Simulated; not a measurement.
# LiNbO3: gaps at several levels of theory, part 2 of 2

How do gap and band edges of LiNbO3 move from rung to rung, and at what price?

DFT PBEsol, scalar-relativistic, plane waves, PAW. Steps at another level of theory say so in their titles or inputs.

**5. The run at PBEsol, spin-orbit coupling**

The input, input.yaml:

```yaml
crystal:
  lattice:
    - [2.5672689848, 1.4822134394, 4.6084020502]
    - [-2.5672689848, 1.4822134394, 4.6084020502]
    - [0.0, -2.9644268789, 4.6084020502]
  atoms:
    - { symbol: Li, position: [0.2817360654, 0.2817360654, 0.2817360654] }
    - { symbol: Li, position: [0.7817360654, 0.7817360654, 0.7817360654] }
    - { symbol: Nb, position: [-0.0006682943, -0.0006682943, -0.0006682943] }
    - { symbol: Nb, position: [0.4993317057, 0.4993317057, 0.4993317057] }
    - { symbol: O, position: [0.1102964837, 0.3609033621, 0.7195473831] }
    - { symbol: O, position: [0.7195473831, 0.1102964837, 0.3609033621] }
    - { symbol: O, position: [0.3609033621, 0.7195473831, 0.1102964837] }
    - { symbol: O, position: [0.2195473831, 0.8609033621, 0.6102964837] }
    - { symbol: O, position: [0.8609033621, 0.6102964837, 0.2195473831] }
    - { symbol: O, position: [0.6102964837, 0.2195473831, 0.8609033621] }
basis:
  ecutwfc: 420
kpoints:
  mp_grid: { grid: [6, 6, 6] }
  band_path:
    path:
      - [0.0, 0.0, 0.0]
      - [-0.5, -0.5, -0.5]
      - [-0.5, -0.2356317892, -0.7643682108]
      - [-0.2356317892, 0.2356317892, -0.5]
      - [0.0, 0.0, -0.5]
      - [0.0, 0.3678158946, -0.3678158946]
      - [-0.3678158946, 0.0, -0.6321841054]
      - [-0.5, 0.0, -0.5]
      - [0.135417, 0.135417, 0.145833]
      - [-0.088542, -0.088542, 0.026042]
    npoints: 1
hamiltonian:
  xc: pbesol
scf:
  occupations: { method: gaussian, width: 0.02 }
  n_extra_bands: 16
output:
  eigenvalues: true
magnetization:
  noncollinear: true
  spin_orbit: true
```

Command:

```sh
dft run input.yaml --threads 2 --pin off --max-ram 5120MiB --backend cpu --events-out ev --progress --plain --runs-dir out
```

Log:

```text
Warning: RAYON_NUM_THREADS=2 ignored (pool sized by the plan → 2); use --threads N
scf.n_extra_bands = 16 over 68 filled bands (N_el = 68.0): the run solves 84 bands
Engine: dft, x86_64-unknown-linux-gnu
Pseudopotentials: kind: paw_fr
Pseudopotential: Li, paw_fr, valence charge 3, recommended cutoff 420 eV (normal), Li.paw#standard-fr
Pseudopotential: Nb, paw_fr, valence charge 13, recommended cutoff 420 eV (normal), Nb.paw#standard-fr
Pseudopotential: O, paw_fr, valence charge 6, recommended cutoff 420 eV (normal), O.paw#standard-fr
Functional definition: PBEsol
  exchange = pbesol_x
  correlation = pbesol_c
non-collinear run that drives no moment, with spin-orbit: no starting moment large enough to seed its density (crystal.atoms[].spin), no starting occupations that ask for one, no magnetisation constraint and no magnetic field, so the semilocal B_xc is pinned to zero
Crystal: 10 atoms, lattice volume = 105.216 Å³
Basis set: ecut = 420 eV, 2079 PW (Γ)
Bands: 84, of which v1, the nominal top of the filled ones, is band 68 counted from 1 (67 counted from 0)
Symmetry: 6 space group operations + 6 with time reversal
Magnetic group: BNS 161.70 (UNI 1300), of the structure as read, at distance tolerance 4.7e-5 Å
k-points: 32 of 216 (time reversal used)
Projection manifold: j_resolved (fully-relativistic pseudo-atomic orbitals)
Non-local potential: Li, projectors of the file, l = 0: 3, l = 1: 4, l = 2: 2
Non-local potential: Nb, projectors of the file, l = 0: 3, l = 1: 4, l = 2: 4, l = 3: 2
Non-local potential: O, projectors of the file, l = 0: 2, l = 1: 4, l = 2: 2
PAW form: soft (Blöchl's): semilocal exchange-correlation on the pseudo side does not see the compensation charge
PAW frozen core: Nb, regenerated for the run's functional, and the local potential with it (the file was generated under x = pbe(κ = 0.804, μ = 0.2195149727645171), c = pbe(β = 0.06672455060314922))
PAW frozen core: O, regenerated for the run's functional, and the local potential with it (the file was generated under x = pbe(κ = 0.804, μ = 0.2195149727645171), c = pbe(β = 0.06672455060314922))
PAW one-centre angular grid: Li, 110 points (default); XC on 64 Gauss nodes
PAW one-centre angular grid: Nb, 590 points (default); XC on 64 Gauss nodes
PAW one-centre angular grid: O, 110 points (default); XC on 64 Gauss nodes
Initial density: superposition of atomic densities (chi_scale 0.1, normalization cell, long waves kept (reshape's long-wave potential 0.00 eV rms))
Initial wavefunctions: pseudopotential atomic-orbital guess
Functional: x = pbesol(κ = 0.804, μ = 0.12345679012345678), c = pbesol(β = 0.046)
SCF iter   1: F=—  HF=-12776.401519 eV  |F-HF|=—  |Δ(HF+E_count)|=         —  Δρ=8.43e-2  dr2=7.83e0  dr2_m=0.00e0 (ungated)  ethr=3.10e-3  |M|=0.00e0 ∫|m|=0.00e0 μB  |m|>n=0.0e0 m-floor=0.0e0 τ_xc=0.0e0  β_m=0.30  ⟨swp⟩=6.5  Hψ=12204  notcnv=0  defer=21
preconditioner: auto → Resta (q_TF=auto, 2.537 Å⁻¹)  ε∞=5.4  [insulator: Δε(μ)=4.758 eV  Ē_g=11.914 eV  σ=0.020 eV  W_gap=1.00  n_scr=26 (ndim 8)  ℏωp=25.1 eV  f_vac=0.000  D(μ)=0.00/eV (n_scr^D=0)  ε∞_Penn≈5.4]
spin=Noncollinear: Resta preconditioning applied to the charge; magnetization (m_x, m_y, m_z) channels mix plain (no charge-response kernel on spin).
SCF iter   2: F=—  HF=-12775.077202 eV  |F-HF|=—  |Δ(HF+E_count)|=    1.32e0  Δρ=4.66e-2  dr2=1.65e0  dr2_m=0.00e0 (ungated)  ethr=3.10e-3  |M|=0.00e0 ∫|m|=0.00e0 μB  |m|>n=0.0e0 m-floor=0.0e0 τ_xc=0.0e0  β_m=0.41  ⟨swp⟩=2.1  Hψ=4439  notcnv=0  defer=342
SCF iter   3: F=—  HF=-12774.869070 eV  |F-HF|=—  |Δ(HF+E_count)|=   2.08e-1  Δρ=2.43e-2  dr2=3.03e-1  dr2_m=0.00e0 (ungated)  ethr=2.42e-3  |M|=0.00e0 ∫|m|=0.00e0 μB  |m|>n=0.0e0 m-floor=0.0e0 τ_xc=0.0e0  β_m=0.65  ⟨swp⟩=2.0  Hψ=3668  notcnv=0  defer=342
SCF iter   4: F=—  HF=-12774.849312 eV  |F-HF|=—  |Δ(HF+E_count)|=   1.98e-2  Δρ=3.38e-3  dr2=1.55e-2  dr2_m=0.00e0 (ungated)  ethr=4.46e-4  |M|=0.00e0 ∫|m|=0.00e0 μB  |m|>n=0.0e0 m-floor=0.0e0 τ_xc=0.0e0  β_m=0.80  ⟨swp⟩=3.0  Hψ=4692  notcnv=0  defer=342
SCF iter   5: F=—  HF=-12774.850798 eV  |F-HF|=—  |Δ(HF+E_count)|=   1.49e-3  Δρ=1.19e-3  dr2=2.17e-3  dr2_m=0.00e0 (ungated)  ethr=2.27e-5  |M|=0.00e0 ∫|m|=0.00e0 μB  |m|>n=0.0e0 m-floor=0.0e0 τ_xc=0.0e0  β_m=0.90  ⟨swp⟩=2.0  Hψ=3668  notcnv=0  defer=342
SCF iter   6: F=—  HF=-12774.851121 eV  |F-HF|=—  |Δ(HF+E_count)|=   3.23e-4  Δρ=3.40e-4  dr2=1.85e-4  dr2_m=0.00e0 (ungated)  ethr=3.19e-6  |M|=0.00e0 ∫|m|=0.00e0 μB  |m|>n=0.0e0 m-floor=0.0e0 τ_xc=0.0e0  β_m=0.95  ⟨swp⟩=2.2  Hψ=3348  notcnv=0  defer=342
SCF iter   7: F=—  HF=-12774.851135 eV  |F-HF|=—  |Δ(HF+E_count)|=   1.44e-5  Δρ=4.13e-5  dr2=2.17e-6  dr2_m=0.00e0 (ungated)  ethr=2.72e-7  |M|=0.00e0 ∫|m|=0.00e0 μB  |m|>n=0.0e0 m-floor=0.0e0 τ_xc=0.0e0  β_m=0.98  ⟨swp⟩=2.0  Hψ=3423  notcnv=0  defer=342
SCF iter   8: F=—  HF=-12774.851138 eV  |F-HF|=—  |Δ(HF+E_count)|=   2.12e-6  Δρ=8.73e-6  dr2=1.04e-7  dr2_m=0.00e0 (ungated)  ethr=3.20e-9  |M|=0.00e0 ∫|m|=0.00e0 μB  |m|>n=0.0e0 m-floor=0.0e0 τ_xc=0.0e0  β_m=0.99  ⟨swp⟩=2.0  Hψ=3934  notcnv=0  defer=342
SCF iter   9: F=-12774.851138 eV  HF=-12774.851138 eV  |F-HF|=1.64e-9  |Δ(HF+E_count)|=   8.95e-8  Δρ=1.68e-6  dr2=3.35e-9  dr2_m=0.00e0 (ungated)  ethr=1.47e-10  |M|=0.00e0 ∫|m|=0.00e0 μB  |m|>n=0.0e0 m-floor=0.0e0 τ_xc=0.0e0  ⟨swp⟩=9.5  Hψ=9118  notcnv=0
SCF 1 converged in 9 iterations: F = -12774.851138 eV  dr2 = 3.35e-9
NSCF: frozen V_eff on 10 k-points
SCF converged after 9 iterations
Magnetization: |M| = 0.0000 μB,  M = (+0.0000, +0.0000, +0.0000) μB
Absolute magnetization: 0.0000 μB (∫|m|)
  site 0: m = (+0.0000, +0.0000, +0.0000) μB, |m| = 0.0000 μB  (R = 0.85 Å)
  site 1: m = (+0.0000, +0.0000, +0.0000) μB, |m| = 0.0000 μB  (R = 0.85 Å)
  site 2: m = (+0.0000, +0.0000, +0.0000) μB, |m| = 0.0000 μB  (R = 0.78 Å)
  site 3: m = (+0.0000, +0.0000, +0.0000) μB, |m| = 0.0000 μB  (R = 0.78 Å)
  site 4: m = (+0.0000, +0.0000, +0.0000) μB, |m| = 0.0000 μB  (R = 0.78 Å)
  site 5: m = (+0.0000, +0.0000, +0.0000) μB, |m| = 0.0000 μB  (R = 0.78 Å)
  site 6: m = (+0.0000, +0.0000, +0.0000) μB, |m| = 0.0000 μB  (R = 0.78 Å)
  site 7: m = (+0.0000, +0.0000, +0.0000) μB, |m| = 0.0000 μB  (R = 0.78 Å)
  site 8: m = (+0.0000, +0.0000, +0.0000) μB, |m| = 0.0000 μB  (R = 0.78 Å)
  site 9: m = (+0.0000, +0.0000, +0.0000) μB, |m| = 0.0000 μB  (R = 0.78 Å)
Free energy (F): -12774.851138 eV
Harris-Foulkes:  -12774.851138 eV  (|F-HF|=1.64e-9)
Internal energy: -12774.851138 eV  (E = F + TS)
E sigma→0 (E₀):  -12774.851138 eV
Fermi energy:    9.018064 eV
--- Per-component energies (eV) ---
  E_band       = -518.784230
  E_kinetic    = 1883.146886
  E_local      = -4252.122667  (includes V_loc(G=0)·N_el)
  E_nonlocal   = 455.454901
  E_hartree    = 1430.704109
  E_xc         = -808.738100
  E_vxc        = -1015.206106  (∫ρ·V_xc dr)
  E_paw        = -6987.357077  (= ΣΔE_a)
  E_vpaw       = -451.479024  (= ΣTr[D̂ρ^β])
  E_aug_tail   = 0.014750  (compensation charges beyond the density's cutoff)
  E_ewald      = -4496.544966
  E_core_change = 0.591026  (= ΣΔE_core)
  E_smearing   = -0.000000  (= −TS)
  E_closure    = -0.000000  (closes the sum)
  Σ components = -12774.851138   (vs F -12774.851138, Δ=0.00e0)
--- Band table (eV; the first three rows and the last of 32) ---
  k-point 0: bands = ["-46.7097", "-46.7097", "-46.6936", "-46.6936", "-34.5724", "-34.5724", "-34.5693", "-34.5693", "-24.4671", "-24.4671", "-24.3309", "-24.3309", "-22.4677", "-22.4677", "-22.4078", "-22.4078", "-22.2803", "-22.2803", "-22.2022", "-22.2022", "-9.6573", "-9.6573", "-8.9799", "-8.9799", "-8.9652", "-8.9652", "-8.0445", "-8.0445", "-7.8270", "-7.8270", "-7.7332", "-7.7332", "2.7518", "2.7518", "2.7635", "2.7635", "2.9304", "2.9304", "3.0036", "3.0036", "3.0264", "3.0264", "3.9564", "3.9564", "5.0646", "5.0646", "5.1945", "5.1945", "5.2570", "5.2570", "5.9883", "5.9883", "6.4061", "6.4061", "6.4121", "6.4121", "6.5860", "6.5860", "6.5969", "6.5969", "6.5995", "6.5995", "6.7656", "6.7656", "7.2407", "7.2407", "7.2590", "7.2590", "10.7678", "10.7678", "10.7959", "10.7959", "11.2422", "11.2422", "12.3774", "12.3774", "12.4459", "12.4459", "12.6839", "12.6839", "14.4797", "14.4797", "15.0473", "15.0473"]
  k-point 1: bands = ["-46.7086", "-46.7086", "-46.6947", "-46.6947", "-34.5722", "-34.5722", "-34.5695", "-34.5695", "-24.4619", "-24.4550", "-24.3437", "-24.3373", "-22.4568", "-22.4566", "-22.3996", "-22.3892", "-22.2944", "-22.2943", "-22.2214", "-22.2115", "-9.5467", "-9.5417", "-8.9257", "-8.9110", "-8.8982", "-8.8968", "-8.1533", "-8.0817", "-7.9615", "-7.8989", "-7.8434", "-7.8390", "2.6823", "2.6977", "2.7846", "2.7963", "3.0834", "3.0884", "3.2577", "3.2843", "3.2952", "3.3089", "4.0109", "4.0113", "4.7891", "4.8008", "4.9147", "4.9185", "5.0213", "5.0223", "5.9616", "5.9874", "6.1430", "6.1642", "6.4211", "6.4350", "6.4474", "6.4536", "6.7363", "6.7364", "6.7797", "6.7816", "6.8490", "6.8542", "7.1084", "7.1094", "7.1688", "7.1757", "10.8022", "10.8239", "10.8731", "10.8900", "11.2351", "11.2850", "12.3236", "12.4047", "12.5333", "12.5540", "12.5916", "12.6531", "14.8181", "14.8197", "14.9954", "15.0107"]
  k-point 2: bands = ["-46.7057", "-46.7057", "-46.6976", "-46.6976", "-34.5717", "-34.5717", "-34.5701", "-34.5701", "-24.4404", "-24.4287", "-24.3720", "-24.3608", "-22.4259", "-22.4252", "-22.3663", "-22.3489", "-22.3319", "-22.3314", "-22.2635", "-22.2466", "-9.2356", "-9.2314", "-8.7576", "-8.7426", "-8.7177", "-8.7097", "-8.3897", "-8.3093", "-8.2171", "-8.1525", "-8.1045", "-8.0962", "2.8316", "2.8468", "2.9965", "3.0120", "3.3629", "3.3655", "3.7561", "3.8069", "3.8334", "3.8661", "4.0943", "4.1055", "4.1456", "4.1472", "4.5074", "4.5152", "4.7436", "4.7445", "5.4100", "5.4462", "5.7720", "5.8054", "6.0931", "6.1059", "6.6693", "6.6941", "6.7584", "6.7619", "6.7841", "6.7896", "6.9104", "6.9249", "7.0424", "7.0432", "7.1718", "7.1895", "10.8736", "10.9426", "11.1023", "11.1493", "11.6049", "11.6507", "11.9503", "12.0478", "12.4345", "12.4627", "12.5319", "12.5356", "15.1340", "15.1624", "15.4720", "15.4725"]
  k-point 31: bands = ["-46.7017", "-46.7017", "-46.7017", "-46.7017", "-34.5709", "-34.5709", "-34.5709", "-34.5709", "-24.4002", "-24.4002", "-24.4002", "-24.4002", "-22.3760", "-22.3760", "-22.3760", "-22.3760", "-22.3088", "-22.3088", "-22.3088", "-22.3088", "-8.8847", "-8.8847", "-8.8847", "-8.8847", "-8.4456", "-8.4456", "-8.4456", "-8.4456", "-8.3837", "-8.3837", "-8.3831", "-8.3831", "3.6915", "3.6915", "3.6915", "3.6915", "3.7357", "3.7357", "3.7441", "3.7441", "3.9258", "3.9258", "3.9258", "3.9258", "4.5591", "4.5591", "4.5591", "4.5591", "4.5632", "4.5632", "4.5658", "4.5658", "4.9919", "4.9919", "4.9919", "4.9919", "6.6260", "6.6260", "6.6260", "6.6260", "6.9350", "6.9350", "6.9350", "6.9350", "6.9578", "6.9578", "6.9634", "6.9634", "11.8830", "11.8830", "11.8830", "11.8830", "12.0581", "12.0581", "12.1027", "12.1027", "12.1502", "12.1502", "12.1502", "12.1502", "15.9732", "15.9732", "15.9732", "15.9732"]
```

Wall time 72 s (2 threads of Intel Xeon at 2.70GHz, shared host); peak memory 1 GiB.

Levels at named points, in eV from the top of the last band filled by count:

```csv
point,band 66,band 67,band 68,band 69,band 70,band 71
Γ,-0.03,-0.02,-0.02,3.49,3.49,3.52
T,-0.32,-0.31,-0.31,4.61,4.61,4.61
H_2,-0.29,-0.27,-0.27,3.83,3.83,3.90
H_0,-0.29,-0.27,-0.27,3.83,3.83,3.90
L,-0.23,-0.22,-0.22,3.86,3.86,3.89
S_0,-0.40,-0.12,-0.12,3.48,3.53,4.03
S_2,-0.40,-0.12,-0.12,3.48,3.53,4.03
F,-0.47,-0.22,-0.22,3.59,3.59,4.10
top*,-0.02,0.00,0.00,3.62,3.66,3.68
bottom*,-0.09,-0.08,-0.08,3.46,3.51,3.64
```

* Points where the relaxation's level has its edges, typed into the path; another level's edges can lie beside them.

**6. The ladder**

```csv
level,k mesh,gap (eV),least direct gap (eV),top at,bottom at,CPU time (s)
PBEsol,6×6×6,3.50,3.53,"(0.14, 0.14, 0.15)","(-0.09, -0.09, 0.03)",24
r2SCAN,6×6×6,3.95,3.99,"(0.14, 0.14, 0.15)","(-0.09, -0.09, 0.03)",49
"PBEsol, spin-orbit coupling",6×6×6,3.46,3.51,"(0.14, 0.14, 0.15)","(-0.09, -0.09, 0.03)",140
```

Gaps are by band count over the mesh and the named points; a gap of 0 means that the bands overlap or touch.

**7. What came out**

The summary covers parts 1 to 2.

```
                        quantity              value
                     gap, PBEsol  3.50 eV, indirect
                     gap, r2SCAN  3.95 eV, indirect
gap, PBEsol, spin-orbit coupling  3.46 eV, indirect
```

In words: The gap runs from 3.46 eV (PBEsol, spin-orbit coupling) to 3.95 eV (r2SCAN). PBEsol, spin-orbit coupling took about 6 times the CPU time of PBEsol, on unlike meshes where the table says so.

The gaps are Kohn-Sham values of a semilocal functional, not quasiparticle or optical gaps. Such gaps usually fall short of the measured ones.
